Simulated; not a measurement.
**C7H9F9O4Si: single points with varied inputs**

How do the results and run time of C7H9F9O4Si respond when the settings are drawn wide?

Method: the settings change from run to run; program: unnamed code, Gaussian basis.

### 1 The geometry

The structure was relaxed beforehand with PBE0-D4 in a triple-zeta def2 set.

SMILES `CO[Si](OCC(F)(F)F)(OCC(F)(F)F)OCC(F)(F)F`, 30 atoms, charge 0, spin multiplicity 1.

Atoms are counted from 1 here; the program's logs count them from 0.

Bond lengths: C1–O2 1.417 Å, C1–H22 1.093 Å, C1–H23 1.093 Å, C1–H24 1.090 Å, O2–Si3 1.610 Å, Si3–O4 1.622 Å, Si3–O10 1.631 Å, Si3–O16 1.630 Å, O4–C5 1.394 Å, C5–C6 1.513 Å, C5–H25 1.094 Å, C5–H26 1.095 Å, C6–F7 1.339 Å, C6–F8 1.336 Å, C6–F9 1.334 Å, O10–C11 1.396 Å, C11–C12 1.514 Å, C11–H27 1.093 Å and more. Angles: O2–C1–H22 110.5°, O2–C1–H23 111.1°, O2–C1–H24 107.9°, H22–C1–H23 109.3°, H22–C1–H24 108.9°, H23–C1–H24 109.1°, C1–O2–Si3 126.1°, O2–Si3–O4 107.2°, O2–Si3–O10 106.8°, O2–Si3–O16 117.2°, O4–Si3–O10 115.1°, O4–Si3–O16 105.8°, O10–Si3–O16 105.2°, Si3–O4–C5 127.4°, O4–C5–C6 109.0°, O4–C5–H25 110.8°, O4–C5–H26 112.5°, C6–C5–H25 107.8° and more.

### 2 wB97/x2c-TZVPPall

Options: a point charge of 0.50 e beside it, relativity set to none, high accuracy.

in.yaml

```yaml
crystal:
  periodic: [false, false, false]
  atoms:
    - {symbol: C, position_ang: [-1.280261, 2.312163, 1.230672]}
    - {symbol: O, position_ang: [-0.576395, 1.785047, 0.120117]}
    - {symbol: Si, position_ang: [-0.105943, 0.256860, -0.065560]}
    - {symbol: O, position_ang: [0.698004, -0.164072, 1.279230]}
    - {symbol: C, position_ang: [1.104475, -1.442831, 1.657920]}
    - {symbol: C, position_ang: [0.964588, -1.581101, 3.158200]}
    - {symbol: F, position_ang: [1.364927, -2.802615, 3.533902]}
    - {symbol: F, position_ang: [-0.300871, -1.424722, 3.555485]}
    - {symbol: F, position_ang: [1.705563, -0.687148, 3.814942]}
    - {symbol: O, position_ang: [0.768274, 0.196916, -1.440962]}
    - {symbol: C, position_ang: [1.716072, 1.130347, -1.863583]}
    - {symbol: C, position_ang: [3.115254, 0.581511, -1.677945]}
    - {symbol: F, position_ang: [4.012439, 1.475269, -2.107335]}
    - {symbol: F, position_ang: [3.302620, -0.549846, -2.360835]}
    - {symbol: F, position_ang: [3.379830, 0.319880, -0.392565]}
    - {symbol: O, position_ang: [-1.273948, -0.863940, -0.253470]}
    - {symbol: C, position_ang: [-1.976253, -1.181067, -1.415534]}
    - {symbol: C, position_ang: [-3.305768, -0.456703, -1.461972]}
    - {symbol: F, position_ang: [-3.974283, -0.814350, -2.564480]}
    - {symbol: F, position_ang: [-4.069739, -0.742108, -0.406557]}
    - {symbol: F, position_ang: [-3.145672, 0.871079, -1.492847]}
    - {symbol: H, position_ang: [-2.320357, 1.976564, 1.218603]}
    - {symbol: H, position_ang: [-0.813734, 2.009891, 2.171710]}
    - {symbol: H, position_ang: [-1.259243, 3.399334, 1.154763]}
    - {symbol: H, position_ang: [2.155482, -1.608525, 1.403659]}
    - {symbol: H, position_ang: [0.495182, -2.228729, 1.200666]}
    - {symbol: H, position_ang: [1.581954, 1.331560, -2.929298]}
    - {symbol: H, position_ang: [1.649011, 2.075999, -1.317413]}
    - {symbol: H, position_ang: [-1.422651, -0.921834, -2.323110]}
    - {symbol: H, position_ang: [-2.188547, -2.252812, -1.426403]}
basis:
  gaussian: {orbitals: x2c-TZVPPall, point_charges: [{charge: 0.50, position_ang: [7.851, 0.396, -0.976]}]}
hamiltonian: {xc: {name: wB97}, pseudopotentials: {relativity: none}}
accuracy: high
```

The run is started by

```
$ dft run in.yaml --threads 11 --pin off --events-out ev --progress --plain --max-ram 120832MiB --backend cuda --devices 0, --max-vram 75GiB
```

The program printed:

```text
Functional definition: wB97
  name "wB97"
  cite "Chai & Head-Gordon, J. Chem. Phys. 128, 084106 (2008) doi:10.1063/1.2834918"
  cite "Becke, J. Chem. Phys. 107, 8554 (1997) doi:10.1063/1.475007"
  parameter omega = 0.4/bohr
  parameter cx1 = 1.13116
  parameter cx2 = -2.74915
  parameter cx3 = 12.0900
  parameter cx4 = -5.71642
  parameter css1 = -2.55352
  parameter css2 = 11.8926
  parameter css3 = -26.9452
  parameter css4 = 17.0927
  parameter cos1 = 3.99051
  parameter cos2 = -17.0066
  parameter cos3 = 1.07292
  parameter cos4 = 8.88211
  # The coefficients of nought are those of the uniform gas.
  exchange = spin_sum(e_x_unif_sr(omega)*poly(b97_u_x, 1, cx1, cx2, cx3, cx4)) + exact_x_lr(omega)
  correlation = spin_sum(e_c_pw_same_spin*poly(b97_u_same, 1, css1, css2, css3, css4))
      + integral(e_c_pw_opposite_spin*poly(b97_u_opposite, 1, cos1, cos2, cos3, cos4))
14290 factors; integrals over basis functions are off by at most 6.2e-7 eV
1854 factors; integrals over basis functions are off by at most 2.4e-9 eV
mean field evaluation 1: about -47920.9464 eV, gradient 1.0e2 eV
mean field evaluation 2: about -47923.1157 eV, gradient 1.0e2 eV
mean field evaluation 4: about -47937.1742 eV, gradient 2.9e0 eV
mean field evaluation 8: about -47937.1742 eV, gradient 2.5e-1 eV
mean field evaluation 16: about -47937.1744 eV, gradient 1.4e-4 eV
mean field -47937.17436048 eV, -1761.6586647640 hartree, gradient 2.7e-8 eV, S^2 0.000000; 0 other end points of the search recorded, 0 dependent functions left out
reference -47937.17435892 eV, -1761.6586647066 hartree; 89, 89 occupied and 699, 699 virtual orbitals, 14290 factors
WARN: the results are in doubt because the basis set is contracted for relativity, which is off
Total energy: -47937.17435892 eV, -1761.6586647066 hartree
In doubt: the basis set is contracted for relativity, which is off
```

Run time: 19 s. Hardware: 1 × H100 with 11 threads of AMD EPYC 7R13, shared host; peak host memory 4.7 GiB.

### 3 BLYP/def2-TZVPP

This run has charge +1, multiplicity 2, D4 dispersion.

Changes to in.yaml since step 2:

```diff
@@ -34,4 +34,6 @@
 basis:
-  gaussian: {orbitals: x2c-TZVPPall, point_charges: [{charge: 0.50, position_ang: [7.851, 0.396, -0.976]}]}
-hamiltonian: {xc: {name: wB97}, pseudopotentials: {relativity: none}}
-accuracy: high
+  gaussian: {orbitals: def2-TZVPP}
+total_charge: 1
+magnetization: {spin_polarized: true, initial_magnetization: 1}
+hamiltonian: {xc: {name: BLYP}, dispersion: d4}
+output: {forces: true}
```

Launched as before.

The program printed (excerpt; [...] marks lines left out):

```text
Functional definition: BLYP
  name "BLYP"
  cite "Becke, Phys. Rev. A 38, 3098 (1988) doi:10.1103/PhysRevA.38.3098"
  cite "Lee, Yang & Parr, Phys. Rev. B 37, 785 (1988) doi:10.1103/PhysRevB.37.785"
[...]
4087 factors; their error is unknown
[...]
mean field -47930.38423696 eV, -1761.4091323270 hartree, gradient 2.0e-5 eV, S^2 0.751234; 6 other end points of the search recorded, 0 dependent functions left out
[...]
reference -47930.38476459 eV, -1761.4091517171 hartree; 89, 88 occupied and 699, 700 virtual orbitals, 4087 factors
Total energy: -47932.21619337 eV, -1761.4764554835 hartree
Atom 0 at    -1.280261     2.312163     1.230672 Å, force     0.220137     0.761769     0.720429 eV/Å
Atom 1 at    -0.576395     1.785047     0.120117 Å, force    -0.533087     0.304766    -0.224404 eV/Å
Atom 2 at    -0.105943     0.256860    -0.065560 Å, force     0.160538    -0.452031    -0.357663 eV/Å
[...]
Atom 20 at    -3.145672     0.871079    -1.492847 Å, force     0.501431     1.221089     0.017074 eV/Å
Atom 21 at    -2.320357     1.976564     1.218603 Å, force    -0.299754    -0.101055    -0.089296 eV/Å
Atom 22 at    -0.813734     2.009891     2.171710 Å, force     0.003650    -0.182363     0.157202 eV/Å
Atom 23 at    -1.259243     3.399334     1.154763 Å, force    -0.128511     0.161707    -0.120115 eV/Å
Atom 24 at     2.155482    -1.608525     1.403659 Å, force     0.252035     0.077178     0.029324 eV/Å
Atom 25 at     0.495182    -2.228729     1.200666 Å, force    -0.015665    -0.049242    -0.121004 eV/Å
Atom 26 at     1.581954     1.331560    -2.929298 Å, force    -0.050247    -0.047148    -0.222497 eV/Å
Atom 27 at     1.649011     2.075999    -1.317413 Å, force    -0.052473     0.120331     0.016735 eV/Å
Atom 28 at    -1.422651    -0.921834    -2.323110 Å, force     0.094639    -0.004792    -0.072185 eV/Å
Atom 29 at    -2.188547    -2.252812    -1.426403 Å, force    -0.100131    -0.186018     0.099316 eV/Å
Dipole moment:    -0.265087     0.396302    -0.352978 e Å
```

Wall time 11 s (1 × H100 with 11 threads of AMD EPYC 7R13, shared host); peak host memory 2.8 GiB.

Largest force 1.344 eV/Å, ⟨S²⟩ 0.751.

### 4 B3LYP/cc-pVTZ-DK

This run has D3(BJ) with three-body dispersion.

Changes to in.yaml since step 3:

```diff
@@ -34,6 +34,3 @@
 basis:
-  gaussian: {orbitals: def2-TZVPP}
-total_charge: 1
-magnetization: {spin_polarized: true, initial_magnetization: 1}
-hamiltonian: {xc: {name: BLYP}, dispersion: d4}
-output: {forces: true}
+  gaussian: {orbitals: cc-pVTZ-DK}
+hamiltonian: {xc: {name: B3LYP}, dispersion: d3bjatm}
```

Launched as before.

The program printed (excerpt; [...] marks lines left out):

```text
Functional definition: B3LYP
  name "B3LYP"
  cite "Stephens, Devlin, Chabalowski & Frisch, J. Phys. Chem. 98, 11623 (1994) doi:10.1021/j100096a001"
  cite "Becke, Phys. Rev. A 38, 3098 (1988) doi:10.1103/PhysRevA.38.3098"
  cite "Lee, Yang & Parr, Phys. Rev. B 37, 785 (1988) doi:10.1103/PhysRevB.37.785"
  cite "Vosko, Wilk & Nusair, Can. J. Phys. 58, 1200 (1980) doi:10.1139/p80-159"
[...]
3962 factors; their error is unknown
[...]
mean field -47991.46925979 eV, -1763.6539655112 hartree, gradient 7.5e-5 eV, S^2 0.000000; 0 other end points of the search recorded, 0 dependent functions left out
reference -47991.46964379 eV, -1763.6539796230 hartree; 89, 89 occupied and 671, 671 virtual orbitals, 3962 factors
Total energy: -47992.80239832 eV, -1763.7029574484 hartree
Relativity: scalar
```

Wall time 3 s (1 × H100 with 11 threads of AMD EPYC 7R13, shared host); peak host memory 2.8 GiB.

### 5 r2SCAN50/cc-pVDZ

This run has D4 dispersion, the search for lower states set to off.

Changes to in.yaml since step 4:

```diff
@@ -34,3 +34,5 @@
 basis:
-  gaussian: {orbitals: cc-pVTZ-DK}
-hamiltonian: {xc: {name: B3LYP}, dispersion: d3bjatm}
+  gaussian: {orbitals: cc-pVDZ}
+hamiltonian: {xc: {name: r2SCAN50}, dispersion: d4}
+scf: {lower_state_search: off}
+output: {forces: true}
```

Same command.

The program printed (excerpt; [...] marks lines left out):

```text
Functional definition: r2SCAN50
  name "r2SCAN50"
  cite "Bursch, Neugebauer, Ehlert & Grimme, J. Chem. Phys. 156, 134105 (2022) doi:10.1063/5.0086040"
  cite "Furness, Kaplan, Ning, Perdew & Sun, J. Phys. Chem. Lett. 11, 8208 (2020) doi:10.1021/acs.jpclett.0c02405"
  cite "Furness, Kaplan, Ning, Perdew & Sun, J. Phys. Chem. Lett. 11, 9248 (2020) doi:10.1021/acs.jpclett.0c03077"
  parent r2scan
[...]
3147 factors; integrals over basis functions are off by at most 1.4e-3 eV
[...]
mean field -47901.74011051 eV, -1760.3564800958 hartree, gradient 9.4e-6 eV, S^2 0.000000; 0 other end points of the search recorded, 0 dependent functions left out
[...]
reference -47901.74011756 eV, -1760.3564803546 hartree; 89, 89 occupied and 254, 254 virtual orbitals, 3147 factors
Total energy: -47902.07924961 eV, -1760.3689432275 hartree
[...]
Atom 22 at    -0.813734     2.009891     2.171710 Å, force     0.003892    -0.014371    -0.059288 eV/Å
Atom 23 at    -1.259243     3.399334     1.154763 Å, force     0.010830    -0.063563    -0.020537 eV/Å
Atom 24 at     2.155482    -1.608525     1.403659 Å, force    -0.080918     0.048308     0.033117 eV/Å
Atom 25 at     0.495182    -2.228729     1.200666 Å, force     0.014499     0.074931     0.039534 eV/Å
Atom 26 at     1.581954     1.331560    -2.929298 Å, force     0.015528    -0.043661     0.091060 eV/Å
Atom 27 at     1.649011     2.075999    -1.317413 Å, force    -0.005398    -0.072427    -0.012852 eV/Å
Atom 28 at    -1.422651    -0.921834    -2.323110 Å, force    -0.025755     0.009951     0.070307 eV/Å
Atom 29 at    -2.188547    -2.252812    -1.426403 Å, force     0.005175     0.100796     0.024433 eV/Å
Dipole moment:    -0.072922     0.105391    -0.412891 e Å
Checks for a lower state left out: stability, starts, cluster_reference, orbital_swaps, neighbouring_geometries, increment
```

Wall time 2.2 s (1 × H100 with 11 threads of AMD EPYC 7R13, shared host); peak host memory 2.8 GiB.

Largest force 1.052 eV/Å, dipole 2.08 D.

### 6 B97/x2c-TZVPPall

Set apart from the defaults: charge +1, multiplicity 2, the search for lower states set to full.

Changes to in.yaml since step 5:

```diff
@@ -34,5 +34,7 @@
 basis:
-  gaussian: {orbitals: cc-pVDZ}
-hamiltonian: {xc: {name: r2SCAN50}, dispersion: d4}
-scf: {lower_state_search: off}
+  gaussian: {orbitals: x2c-TZVPPall}
+total_charge: 1
+magnetization: {spin_polarized: true, initial_magnetization: 1}
+hamiltonian: {xc: {name: B97}}
+scf: {lower_state_search: full}
 output: {forces: true}
```

Same command.

The program printed (excerpt; [...] marks lines left out):

```text
Functional definition: B97
  name "B97"
  cite "Becke, J. Chem. Phys. 107, 8554 (1997) doi:10.1063/1.475007"
[...]
      + integral(e_c_pw_opposite_spin*poly(b97_u_opposite, cos0, cos1, cos2))
4101 factors; their error is unknown
[...]
mean field -47968.13640196 eV, -1762.7964988013 hartree, gradient 1.8e-5 eV, S^2 0.753839; 12 other end points of the search recorded, 0 dependent functions left out
[...]
reference -47968.13643821 eV, -1762.7965001337 hartree; 89, 88 occupied and 699, 700 virtual orbitals, 4101 factors
Total energy: -47968.13643821 eV, -1762.7965001337 hartree
Relativity: scalar
Atom 0 at    -1.280261     2.312163     1.230672 Å, force     0.574103     0.618959     0.422154 eV/Å
Atom 1 at    -0.576395     1.785047     0.120117 Å, force    -0.820194     0.280578     0.250562 eV/Å
[...]
Atom 20 at    -3.145672     0.871079    -1.492847 Å, force     0.325394     0.314156     0.026732 eV/Å
Atom 21 at    -2.320357     1.976564     1.218603 Å, force    -0.221273    -0.089979    -0.120984 eV/Å
Atom 22 at    -0.813734     2.009891     2.171710 Å, force    -0.050017    -0.178394     0.038184 eV/Å
Atom 23 at    -1.259243     3.399334     1.154763 Å, force    -0.142077     0.029610    -0.148742 eV/Å
Atom 24 at     2.155482    -1.608525     1.403659 Å, force     0.154481     0.108900     0.049385 eV/Å
Atom 25 at     0.495182    -2.228729     1.200666 Å, force     0.066281     0.057234    -0.064331 eV/Å
Atom 26 at     1.581954     1.331560    -2.929298 Å, force    -0.050308    -0.070242    -0.091589 eV/Å
Atom 27 at     1.649011     2.075999    -1.317413 Å, force    -0.032183     0.007759    -0.053048 eV/Å
Atom 28 at    -1.422651    -0.921834    -2.323110 Å, force     0.024372    -0.037909     0.051266 eV/Å
Atom 29 at    -2.188547    -2.252812    -1.426403 Å, force    -0.075897    -0.066308     0.118032 eV/Å
Dipole moment:    -0.327387     0.460933    -0.325491 e Å
```

It took 23 s on 1 × H100 with 11 threads of AMD EPYC 7R13, shared host; peak host memory 2.8 GiB.

Largest force 1.600 eV/Å, ⟨S²⟩ 0.754.

(Part 1 of 2 ends here.)
